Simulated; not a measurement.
# CaPd3O4: properties at the relaxed cell, part 2 of 4

Aim: for CaPd3O4, relax it again with other functionals.

DFT PBE, scalar-relativistic, plane waves, PAW. Steps at another level of theory say so in their titles or inputs.

## Step 3: The cell under PBE+D3(BJ)

Changes to input.yaml since step 2:

```diff
@@ -27,3 +27,4 @@
 hamiltonian:
-  xc: pbesol
+  xc: pbe
+  dispersion: d3bj
 scf:
```

Started as:

```console
dft run input.yaml --threads 4 --pin off --max-ram 10240MiB --backend cpu --events-out ev --progress --plain --runs-dir out
```

The log of the run:

```text
Warning: RAYON_NUM_THREADS=4 ignored (pool sized by the plan → 4); use --threads N
[... 5 set-up lines as earlier in the session ...]
Functional definition: PBE
  parameter kappa = 0.804
  parameter beta = 0.06672455060314922
  exchange = pbe_x(kappa = kappa, mu = beta*pi^2/3)
  correlation = pbe_c(beta = beta)
Crystal: 16 atoms, lattice volume = 196.761 Å³
Basis set: ecut = 420 eV, 3887 PW (Γ), exchange–correlation on 80×80×80 points (8 copies of the dense FFT grid, shifted against one another)
Bands: 106, of which v1, the nominal top of the filled ones, is band 88 counted from 1 (87 counted from 0)
[... 2 set-up lines as earlier in the session ...]
k-points: 20 of 216
[... 9 set-up lines as earlier in the session ...]
Functional: x = pbe(κ = 0.804, μ = 0.2195149727645171), c = pbe(β = 0.06672455060314922)
SCF iter   1: F=—  HF=-50014.268817 eV  |F-HF|=—  |Δ(HF+E_count)|=         —  Δρ=6.53e-3  dr2=3.00e-2  ethr=1.77e-3  ⟨swp⟩=5.6  Hψ=7896  notcnv=0  defer=72
preconditioner: auto → Kerker (q_TF=auto, 2.678 Å⁻¹)  [metal: Δε(μ)=0.082 eV  Ē_g=11.161 eV  σ=0.100 eV  W_gap=0.40  n_scr=80 (ndim 8)  ℏωp=29.5 eV  f_vac=0.000  D(μ)=2.05/eV (n_scr^D=6)]
SCF iter   2: F=—  HF=-50014.265135 eV  |F-HF|=—  |Δ(HF+E_count)|=   3.68e-3  Δρ=3.04e-3  dr2=8.43e-3  ethr=1.71e-5  ⟨swp⟩=2.0  Hψ=2680  notcnv=0  defer=89
SCF iter   3: F=—  HF=-50014.263563 eV  |F-HF|=—  |Δ(HF+E_count)|=   1.57e-3  Δρ=4.60e-4  dr2=4.14e-4  ethr=4.79e-6  ⟨swp⟩=2.0  Hψ=3248  notcnv=0  defer=89
SCF iter   4: F=—  HF=-50014.263488 eV  |F-HF|=—  |Δ(HF+E_count)|=   7.48e-5  Δρ=1.70e-4  dr2=7.34e-5  ethr=2.35e-7  ⟨swp⟩=2.0  Hψ=2850  notcnv=0  defer=89
SCF iter   5: F=—  HF=-50014.263005 eV  |F-HF|=—  |Δ(HF+E_count)|=   4.83e-4  Δρ=5.86e-5  dr2=1.20e-5  ethr=4.17e-8  ⟨swp⟩=2.0  Hψ=2647  notcnv=0  defer=89
SCF iter   6: F=—  HF=-50014.263003 eV  |F-HF|=—  |Δ(HF+E_count)|=   2.35e-6  Δρ=2.16e-5  dr2=1.74e-6  ethr=6.79e-9  ⟨swp⟩=2.0  Hψ=2678  notcnv=0  defer=89
SCF iter   7: F=—  HF=-50014.263003 eV  |F-HF|=—  |Δ(HF+E_count)|=   3.78e-7  Δρ=8.91e-6  dr2=2.15e-7  ethr=9.91e-10  ⟨swp⟩=2.0  Hψ=2714  notcnv=0  defer=89
SCF iter   8: F=-50014.263003 eV  HF=-50014.263003 eV  |F-HF|=6.69e-9  |Δ(HF+E_count)|=   4.22e-8  Δρ=3.82e-6  dr2=2.47e-8  ethr=5.68e-11  ⟨swp⟩=10.0  Hψ=8575  notcnv=0
SCF 1 converged in 8 iterations: F = -50014.263003 eV  dr2 = 2.47e-8
relax step   1: F+E_penalty+E_count = -50014.26300261 eV  Δ(F+E_penalty+E_count) = +0.000e0 eV  max|allowed force component| = 6.668e-18 eV/Å  Δτ_max = 0.0000 Å  P = -4.085 GPa  Ω = 196.761 Å³  (8 SCF iters, dr2 threshold 1.00e-7 eV, accepted)
Crystal: 16 atoms, lattice volume = 192.377 Å³
Basis set: ecut = 420 eV, 3791 PW (Γ), exchange–correlation on 80×80×80 points (8 copies of the dense FFT grid, shifted against one another)
Initial density: handed on by an earlier stage of this run
Initial wavefunctions: those handed on with the density
iter 1 solved again at ethr=2.40e-5 eV; its pass at ethr=3.10e-3 eV (dr2=4.23e-2 eV) is discarded
SCF iter   1: F=—  HF=-50014.350947 eV  |F-HF|=—  |Δ(HF+E_count)|=         —  Δρ=4.40e-3  dr2=4.16e-2  ethr=2.40e-5  ⟨swp⟩=1.8  Hψ=8276  notcnv=0
preconditioner: auto → Kerker (q_TF=auto, 2.688 Å⁻¹)  [metal: Δε(μ)=0.085 eV  Ē_g=11.292 eV  σ=0.100 eV  W_gap=0.42  n_scr=80 (ndim 8)  ℏωp=29.8 eV  f_vac=0.000  D(μ)=2.06/eV (n_scr^D=6)]
SCF iter   2: F=—  HF=-50014.344399 eV  |F-HF|=—  |Δ(HF+E_count)|=   6.55e-3  Δρ=2.07e-3  dr2=1.34e-2  ethr=2.36e-5  ⟨swp⟩=1.0  Hψ=2120  notcnv=0
SCF iter   3: F=—  HF=-50014.340951 eV  |F-HF|=—  |Δ(HF+E_count)|=   3.45e-3  Δρ=5.74e-4  dr2=1.86e-3  ethr=7.60e-6  ⟨swp⟩=2.1  Hψ=3254  notcnv=0
SCF iter   4: F=—  HF=-50014.340168 eV  |F-HF|=—  |Δ(HF+E_count)|=   7.83e-4  Δρ=2.05e-4  dr2=1.30e-4  ethr=1.05e-6  ⟨swp⟩=2.0  Hψ=3163  notcnv=0
SCF iter   5: F=—  HF=-50014.339724 eV  |F-HF|=—  |Δ(HF+E_count)|=   4.44e-4  Δρ=8.88e-5  dr2=1.26e-5  ethr=7.39e-8  ⟨swp⟩=2.0  Hψ=3328  notcnv=0
SCF iter   6: F=-50014.339723 eV  HF=-50014.339723 eV  |F-HF|=2.99e-7  |Δ(HF+E_count)|=   1.30e-6  Δρ=2.31e-5  dr2=1.11e-6  ethr=9.09e-10  ⟨swp⟩=4.8  Hψ=9067  notcnv=0
SCF 2 converged in 6 iterations: F = -50014.339723 eV  dr2 = 1.11e-6
relax step   2: F+E_penalty+E_count = -50014.33972333 eV  Δ(F+E_penalty+E_count) = -7.672e-2 eV  max|allowed force component| = 2.035e-17 eV/Å  Δτ_max = 0.0000 Å  P = -0.337 GPa  Ω = 192.377 Å³  energy of the carried Pulay correction = +1.515e-2 eV  (6 SCF iters, dr2 threshold 1.60e-6 eV, accepted)
Crystal: 16 atoms, lattice volume = 191.993 Å³
Basis set: ecut = 420 eV, 3743 PW (Γ), exchange–correlation on 80×80×80 points (8 copies of the dense FFT grid, shifted against one another)
iter 1 solved again at ethr=1.74e-7 eV; its pass at ethr=3.10e-3 eV (dr2=3.06e-4 eV) is discarded
SCF iter   1: F=—  HF=-50014.341955 eV  |F-HF|=—  |Δ(HF+E_count)|=         —  Δρ=3.92e-4  dr2=3.27e-4  ethr=1.74e-7  ⟨swp⟩=2.2  Hψ=7934  notcnv=0
preconditioner: auto → Kerker (q_TF=auto, 2.689 Å⁻¹)  [metal: Δε(μ)=0.086 eV  Ē_g=11.325 eV  σ=0.100 eV  W_gap=0.43  n_scr=80 (ndim 8)  ℏωp=29.8 eV  f_vac=0.000  D(μ)=2.07/eV (n_scr^D=6)]
SCF iter   2: F=—  HF=-50014.341906 eV  |F-HF|=—  |Δ(HF+E_count)|=   4.87e-5  Δρ=1.83e-4  dr2=1.06e-4  ethr=1.74e-7  ⟨swp⟩=1.0  Hψ=2120  notcnv=0
SCF iter   3: F=—  HF=-50014.341461 eV  |F-HF|=—  |Δ(HF+E_count)|=   4.45e-4  Δρ=5.29e-5  dr2=1.69e-5  ethr=6.01e-8  ⟨swp⟩=1.9  Hψ=2994  notcnv=0
SCF iter   4: F=—  HF=-50014.341454 eV  |F-HF|=—  |Δ(HF+E_count)|=   6.94e-6  Δρ=1.98e-5  dr2=1.16e-6  ethr=9.60e-9  ⟨swp⟩=2.0  Hψ=3158  notcnv=0
iter 5 did not close the SCF: its close was put off for the readings that it lacked (scf_convergence_deferred on its scf_iter line)
SCF iter   5: F=-50014.341453 eV  HF=-50014.341453 eV  |F-HF|=4.26e-8  |Δ(HF+E_count)|=   2.79e-7  Δρ=7.99e-6  dr2=1.05e-7  ethr=6.57e-10  ⟨swp⟩=2.2  Hψ=3386  notcnv=0
SCF iter   6: F=-50014.341453 eV  HF=-50014.341453 eV  |F-HF|=2.57e-9  |Δ(HF+E_count)|=   1.02e-8  Δρ=1.88e-6  dr2=6.44e-9  ethr=5.97e-11  ⟨swp⟩=2.6  Hψ=7186  notcnv=0
SCF 3 converged in 6 iterations: F = -50014.341453 eV  dr2 = 6.44e-9
relax step   3: F+E_penalty+E_count = -50014.34145339 eV  Δ(F+E_penalty+E_count) = -1.730e-3 eV  max|allowed force component| = 3.036e-17 eV/Å  Δτ_max = 0.0000 Å  P = +0.015 GPa  Ω = 191.993 Å³  energy of the carried Pulay correction = +1.650e-2 eV  (6 SCF iters, dr2 threshold 2.83e-7 eV, accepted)
[... 10 lines left out ...]
relax step   4: F+E_penalty+E_count = -50014.32706657 eV  Δ(F+E_penalty+E_count) = +1.439e-2 eV  max|allowed force component| = 2.299e-17 eV/Å  Δτ_max = 0.0000 Å  P = -0.100 GPa  Ω = 191.993 Å³  stress off target by 1.00e-1 GPa  SCF on the basis re-selected at this cell (its energy is not comparable with the rows above)  (6 SCF iters)
[... 12 lines left out ...]
relax step   5: F+E_penalty+E_count = -50014.32748312 eV  Δ(F+E_penalty+E_count) = -4.166e-4 eV  max|allowed force component| = 4.420e-17 eV/Å  Δτ_max = 0.0000 Å  P = -0.000 GPa  Ω = 191.884 Å³  energy of the carried Pulay correction = +3.821e-4 eV  (6 SCF iters, dr2 threshold 2.52e-8 eV, accepted)
iter 1 solved again at ethr=3.72e-8 eV; its pass at ethr=3.10e-3 eV (dr2=6.55e-5 eV) is discarded
SCF iter   1: F=—  HF=-50014.327488 eV  |F-HF|=—  |Δ(HF+E_count)|=         —  Δρ=6.07e-6  dr2=1.08e-8  ethr=3.72e-8  ⟨swp⟩=3.1  Hψ=13850  notcnv=0
preconditioner: auto → Kerker (q_TF=auto, 2.689 Å⁻¹)  [metal: Δε(μ)=0.086 eV  Ē_g=11.331 eV  σ=0.100 eV  W_gap=0.43  n_scr=80 (ndim 8)  ℏωp=29.9 eV  f_vac=0.000  D(μ)=2.07/eV (n_scr^D=6)]
SCF iter   2: F=—  HF=-50014.327075 eV  |F-HF|=—  |Δ(HF+E_count)|=   4.13e-4  Δρ=2.22e-6  dr2=1.45e-9  ethr=6.14e-12  ⟨swp⟩=3.5  Hψ=5234  notcnv=0
SCF iter   3: F=—  HF=-50014.327075 eV  |F-HF|=—  |Δ(HF+E_count)|=   3.18e-9  Δρ=8.14e-7  dr2=3.82e-10  ethr=1.00e-12  ⟨swp⟩=2.0  Hψ=2923  notcnv=0
iter 4 did not close the SCF: its close was put off for the readings that it lacked (scf_convergence_deferred on its scf_iter line)
SCF iter   4: F=-50014.327075 eV  HF=-50014.327075 eV  |F-HF|=0.00e0  |Δ(HF+E_count)|=  4.95e-10  Δρ=1.61e-7  dr2=6.05e-11  ethr=1.00e-12  ⟨swp⟩=1.0  Hψ=2120  notcnv=0
iter 5 did not close the SCF: its close was put off for the readings that it lacked (scf_convergence_deferred on its scf_iter line)
SCF iter   5: F=-50014.327075 eV  HF=-50014.327075 eV  |F-HF|=7.28e-12  |Δ(HF+E_count)|=    0.00e0  Δρ=5.91e-8  dr2=1.34e-11  ethr=1.00e-12  ⟨swp⟩=1.0  Hψ=2120  notcnv=0
iter 6 did not close the SCF: its close was put off for the readings that it lacked (scf_convergence_deferred on its scf_iter line)
SCF iter   6: F=-50014.327075 eV  HF=-50014.327075 eV  |F-HF|=7.28e-12  |Δ(HF+E_count)|=  1.46e-11  Δρ=2.10e-8  dr2=1.52e-12  ethr=1.00e-12  ⟨swp⟩=1.0  Hψ=2120  notcnv=0
iter 7 did not close the SCF: its close was put off for the readings that it lacked (scf_convergence_deferred on its scf_iter line)
SCF iter   7: F=-50014.327075 eV  HF=-50014.327075 eV  |F-HF|=7.28e-12  |Δ(HF+E_count)|=  2.18e-11  Δρ=8.09e-9  dr2=2.19e-13  ethr=1.00e-12  ⟨swp⟩=1.0  Hψ=2120  notcnv=0
SCF iter   8: F=-50014.327075 eV  HF=-50014.327075 eV  |F-HF|=7.28e-12  |Δ(HF+E_count)|=  7.28e-12  Δρ=3.01e-9  dr2=2.67e-14  ethr=1.00e-12  ⟨swp⟩=1.2  Hψ=4423  notcnv=0
SCF 6 converged in 8 iterations: F = -50014.327075 eV  dr2 = 2.67e-14
relax step   6: F+E_penalty+E_count = -50014.32707497 eV  Δ(F+E_penalty+E_count) = +4.082e-4 eV  max|allowed force component| = 4.312e-17 eV/Å  Δτ_max = 0.0000 Å  P = -0.002 GPa  Ω = 191.884 Å³  stress off target by 2.12e-3 GPa  SCF on the basis re-selected at this cell (its energy is not comparable with the rows above)  (8 SCF iters)
basis re-selected at this cell: Δ(F+E_penalty+E_count) = +4.082e-4 eV, ΔP = -0.002 GPa vs the last step (what re-selecting the basis moved, of the pressure what is left beyond the Pulay correction that the steps carried, after the strain that the cell walked since its last selection, with what the two solves' SCF thresholds leave and, on support functions, any second-order correction that the steps lacked; it is no measure of the basis error at this ecutwfc). This SCF's stress stands 2.12e-3 GPa from its target on what of the cell is left free (relax.cell.stress_tol is 5.00e-2 GPa) and its largest allowed force component is 4.31e-17 eV/Å (relax.f_tol is 5.00e-3 eV/Å): within both
SCF converged after 8 iterations
Free energy (F): -50014.327075 eV
Harris-Foulkes:  -50014.327075 eV  (|F-HF|=7.28e-12)
Internal energy: -50014.316750 eV  (E = F + TS)
E sigma→0 (E₀):  -50014.321912 eV
Entropy (-TS):   -0.010325 eV (-0.645 meV/atom)
Fermi energy:    13.868094 eV
--- Per-component energies (eV) ---
  E_band       = -1463.631541
  E_kinetic    = 5027.869409
  E_local      = -16459.479128  (includes V_loc(G=0)·N_el)
  E_nonlocal   = 1818.447515
  E_hartree    = 6446.824414
  E_xc         = -1874.181232
  E_vxc        = -2362.314946  (∫ρ·V_xc dr)
  E_paw        = -25477.522301  (= ΣΔE_a)
  E_vpaw       = -2381.823823  (= ΣTr[D̂ρ^β])
  E_aug_tail   = 0.020589  (compensation charges beyond the density's cutoff)
  E_ewald      = -19491.154942
  E_disp       = -5.141072  (pairwise vdW)
  E_smearing   = -0.010325  (= −TS)
  E_closure    = -0.000000  (closes the sum)
  Σ components = -50014.327075   (vs F -50014.327075, Δ=0.00e0)
--- Forces (eV/Å), atoms counted from 1 ---
  atom   1  Ca     0.00000000    -0.00000000    -0.00000000
  atom   2  Ca     0.00000000    -0.00000000     0.00000000
  atom   3  Pd     0.00000000    -0.00000000    -0.00000000
  atom   4  Pd    -0.00000000     0.00000000    -0.00000000
  atom   5  Pd    -0.00000000     0.00000000     0.00000000
  atom   6  Pd     0.00000000    -0.00000000     0.00000000
  atom   7  Pd     0.00000000    -0.00000000     0.00000000
  atom   8  Pd    -0.00000000     0.00000000    -0.00000000
  atom   9  O      0.00000000    -0.00000000    -0.00000000
  atom  10  O      0.00000000    -0.00000000     0.00000000
  atom  11  O     -0.00000000     0.00000000     0.00000000
  atom  12  O     -0.00000000    -0.00000000     0.00000000
  atom  13  O     -0.00000000     0.00000000     0.00000000
  atom  14  O     -0.00000000     0.00000000    -0.00000000
  atom  15  O      0.00000000    -0.00000000    -0.00000000
  atom  16  O      0.00000000     0.00000000    -0.00000000
  max |Σ_I F_I| component: 1.33e-17 eV/Å
--- Stress (GPa, compression-positive) ---
       -0.002125      -0.000000       0.000000
       -0.000000      -0.002125      -0.000000
        0.000000      -0.000000      -0.002125
  P = ⅓ Tr σ = -0.0021 GPa (-0.021 kbar)
--- Band table (eV; the first three rows and the last of 20) ---
  k-point 0: bands = ["-71.0067", "-71.0052", "-71.0052", "-70.9967", "-70.9967", "-70.9967", "-36.9486", "-36.9486", "-36.9486", "-36.9314", "-36.9314", "-36.9314", "-36.9272", "-36.9272", "-36.9272", "-36.9223", "-36.9223", "-36.9223", "-36.3952", "-36.3952", "-36.3895", "-36.2676", "-36.2676", "-36.2676", "-25.8211", "-25.8186", "-7.1988", "-7.1988", "-7.1988", "-6.9219", "-6.9219", "-6.9219", "-5.6719", "-4.7674", "-4.6978", "-4.6978", "-4.6978", "-4.5488", "-4.5488", "-4.5488", "6.4967", "6.4967", "7.0518", "7.2662", "7.2662", "7.2662", "7.3442", "7.3442", "7.8394", "7.8394", "7.8394", "7.8818", "7.8818", "7.8818", "9.0532", "9.0532", "9.0532", "9.7398", "9.7780", "9.7780", "10.2132", "10.2132", "10.2132", "10.7123", "10.7123", "10.7123", "10.8225", "10.8225", "10.8225", "11.1875", "11.1875", "11.1875", "11.2077", "11.2077", "11.5314", "11.8728", "11.8728", "11.8728", "12.7526", "12.7526", "12.7526", "12.8547", "12.8547", "12.8547", "12.9262", "13.1532", "13.9849", "13.9849", "13.9849", "15.6554", "15.6554", "15.6554", "16.2461", "16.2461", "16.2511", "16.3707", "16.3707", "19.3574", "19.3574", "19.5439", "19.5439", "19.5439", "20.2100", "20.4846", "20.4846", "20.4846"]
  k-point 1: bands = ["-71.0065", "-71.0052", "-71.0047", "-70.9973", "-70.9967", "-70.9967", "-36.9487", "-36.9487", "-36.9472", "-36.9321", "-36.9321", "-36.9308", "-36.9287", "-36.9260", "-36.9260", "-36.9229", "-36.9227", "-36.9227", "-36.3949", "-36.3925", "-36.3840", "-36.2761", "-36.2676", "-36.2676", "-25.8209", "-25.8187", "-7.1902", "-7.1813", "-7.1813", "-6.9580", "-6.9411", "-6.9411", "-5.5841", "-4.7628", "-4.7303", "-4.7303", "-4.7025", "-4.6199", "-4.5131", "-4.5131", "6.5244", "6.5940", "7.0654", "7.2106", "7.2106", "7.2470", "7.2967", "7.3596", "7.6933", "7.6933", "7.8055", "8.0781", "8.2490", "8.2490", "8.8796", "8.8796", "9.0770", "9.6059", "9.7722", "9.7832", "10.0952", "10.0952", "10.2238", "10.5443", "10.6002", "10.6002", "10.8218", "10.9959", "10.9959", "11.1439", "11.2325", "11.2761", "11.2761", "11.3125", "11.3848", "11.9452", "11.9452", "11.9898", "12.5156", "12.7027", "12.7027", "12.8200", "12.8200", "12.8324", "13.0936", "13.2630", "13.4864", "13.9493", "13.9493", "15.4624", "15.6158", "15.6158", "16.2567", "16.2618", "16.4944", "16.6127", "16.8133", "19.2761", "19.3192", "19.5266", "19.6149", "19.6149", "19.6951", "20.3515", "20.5042", "20.5042"]
  k-point 2: bands = ["-71.0061", "-71.0054", "-71.0033", "-70.9989", "-70.9967", "-70.9967", "-36.9491", "-36.9491", "-36.9433", "-36.9326", "-36.9325", "-36.9325", "-36.9291", "-36.9246", "-36.9244", "-36.9244", "-36.9235", "-36.9235", "-36.3942", "-36.3925", "-36.3618", "-36.2992", "-36.2677", "-36.2677", "-25.8204", "-25.8191", "-7.1620", "-7.1330", "-7.1330", "-7.0356", "-6.9928", "-6.9928", "-5.3621", "-4.8141", "-4.7744", "-4.7744", "-4.7501", "-4.7153", "-4.4629", "-4.4629", "6.5907", "6.6855", "7.0904", "7.0904", "7.1419", "7.1987", "7.3216", "7.5737", "7.7153", "7.8092", "7.8092", "8.4544", "8.4567", "8.4567", "8.7827", "8.7827", "8.9369", "9.0474", "9.8007", "9.8140", "9.8904", "9.8904", "10.3002", "10.3002", "10.3079", "10.8043", "10.8395", "10.9291", "11.0556", "11.2386", "11.2386", "11.2915", "11.4478", "11.4903", "11.4903", "12.1186", "12.1252", "12.1252", "12.3221", "12.4671", "12.6131", "12.6131", "12.7206", "12.7206", "12.8459", "13.0526", "13.7639", "13.8536", "13.8536", "14.9664", "15.5420", "15.5420", "16.2898", "16.2937", "17.0914", "17.2279", "17.5272", "18.6591", "19.0465", "19.1702", "19.8103", "19.8103", "19.9237", "20.0641", "20.3437", "20.3856"]
  k-point 19: bands = ["-71.0012", "-71.0012", "-71.0012", "-71.0012", "-71.0012", "-71.0012", "-36.9468", "-36.9468", "-36.9324", "-36.9324", "-36.9324", "-36.9324", "-36.9324", "-36.9324", "-36.9253", "-36.9253", "-36.9253", "-36.9253", "-36.3307", "-36.3307", "-36.3307", "-36.3307", "-36.3307", "-36.3307", "-25.8194", "-25.8194", "-7.0849", "-7.0849", "-7.0849", "-7.0849", "-7.0849", "-7.0849", "-4.8046", "-4.8046", "-4.8046", "-4.8046", "-4.8046", "-4.8046", "-4.6420", "-4.6420", "6.7966", "6.7966", "6.7966", "6.7966", "6.7966", "6.7966", "8.5905", "8.5905", "8.5905", "8.5905", "8.5905", "8.5905", "8.8956", "8.8956", "8.8956", "8.8956", "8.9389", "8.9389", "9.0875", "9.0875", "9.0875", "9.0875", "9.0875", "9.0875", "11.0400", "11.0400", "11.0400", "11.0400", "11.0400", "11.0400", "11.9503", "11.9503", "11.9503", "11.9503", "12.0316", "12.0316", "12.0316", "12.0316", "12.0316", "12.0316", "12.4411", "12.4411", "12.4411", "12.4411", "12.4411", "12.4411", "12.5504", "12.5504", "14.8599", "14.8599", "14.8599", "14.8599", "14.8599", "14.8599", "19.1735", "19.1735", "19.1735", "19.1735", "19.6818", "19.6818", "19.6818", "19.6818", "19.6818", "19.6818", "20.5149", "20.5149"]
--- Relaxed structure (4 steps of the walk, 4 accepted, 2 SCFs on fresh bases) ---
  F+E_penalty+E_count = -50014.32707497 eV   max|allowed force component| = 4.312e-17 eV/Å   (the final SCF, on the basis selected at the relaxed cell)
  cell:  # Å, volume = 191.8839 Å³
    - [5.767835179402012, -6.379642940782719e-34, -9.62964972193618e-35]
    - [-6.700631264847257e-34, 5.767835179402012, -1.2839532962581572e-34]
    - [1.925929944387236e-34, -1.2839532962581572e-34, 5.767835179402012]
  atoms:
    - { symbol: Ca, position: [7.79581655629539e-36, 6.52687427618495e-35, -6.14395497696286e-37] }
    - { symbol: Ca, position: [0.49999999999999994, 0.49999999999999994, 0.49999999999999994] }
    - { symbol: Pd, position: [0.24999999999999997, -4.183009346815532e-35, 0.49999999999999994] }
    - { symbol: Pd, position: [0.49999999999999994, 0.7499999999999999, -1.1824418613558306e-35] }
    - { symbol: Pd, position: [0.7499999999999999, 4.095161569513342e-35, 0.49999999999999994] }
    - { symbol: Pd, position: [0.49999999999999994, 0.24999999999999997, -3.251984590438048e-35] }
    - { symbol: Pd, position: [-1.9388489499669997e-35, 0.49999999999999994, 0.7499999999999999] }
    - { symbol: Pd, position: [-1.5249404041505565e-35, 0.49999999999999994, 0.24999999999999997] }
    - { symbol: O, position: [0.24999999999999997, 0.24999999999999997, 0.24999999999999997] }
    - { symbol: O, position: [0.24999999999999997, 0.7499999999999999, 0.7499999999999999] }
    - { symbol: O, position: [0.7499999999999999, 0.7499999999999999, 0.24999999999999997] }
    - { symbol: O, position: [0.7499999999999999, 0.24999999999999997, 0.7499999999999999] }
    - { symbol: O, position: [0.7499999999999999, 0.7499999999999999, 0.7499999999999999] }
    - { symbol: O, position: [0.7499999999999999, 0.24999999999999997, 0.24999999999999997] }
    - { symbol: O, position: [0.24999999999999997, 0.24999999999999997, 0.7499999999999999] }
    - { symbol: O, position: [0.24999999999999997, 0.7499999999999999, 0.24999999999999997] }
```

Wall time 16 s (4 threads of AMD EPYC 9R45 (Zen 5), shared host); peak memory 0.95 GiB.

The steps of the relaxation:

| step | E - E(step 1) (eV/cell) | largest force component (eV/Å) | pressure (GPa) | volume (Å³) |
| --- | --- | --- | --- | --- |
| 1 | 0.0000 | 0.0000 | -4.09 | 196.76 |
| 2 | -0.0767 | 0.0000 | -0.34 | 192.38 |
| 3 | -0.0785 | 0.0000 | 0.02 | 191.99 |
| 4 | -0.0641 | 0.0000 | -0.10 | 191.99 |
| 5 | -0.0645 | 0.0000 | 0.00 | 191.88 |
| 6 | -0.0641 | 0.0000 | 0.00 | 191.88 |

Step 1 is the start. Steps 4, 6 each repeat the geometry before them on a plane-wave basis chosen anew, so the energy can jump there without any move.

|  | before | after | change |
| --- | --- | --- | --- |
| a (Å) | 5.816 | 5.768 | -0.8 % |
| b (Å) | 5.816 | 5.768 | -0.8 % |
| c (Å) | 5.816 | 5.768 | -0.8 % |
| volume (Å³/atom) | 12.30 | 11.99 | -2.5 % |
| shortest distance (Å) | 2.056 | 2.039 | -0.8 % |
| space group (0.01 Å) | Pm-3n | Pm-3n | same |

Forces and stress were held to the start's 48 operations: a distortion of lower symmetry was not tested.

(Part 2 of 4 ends here.)
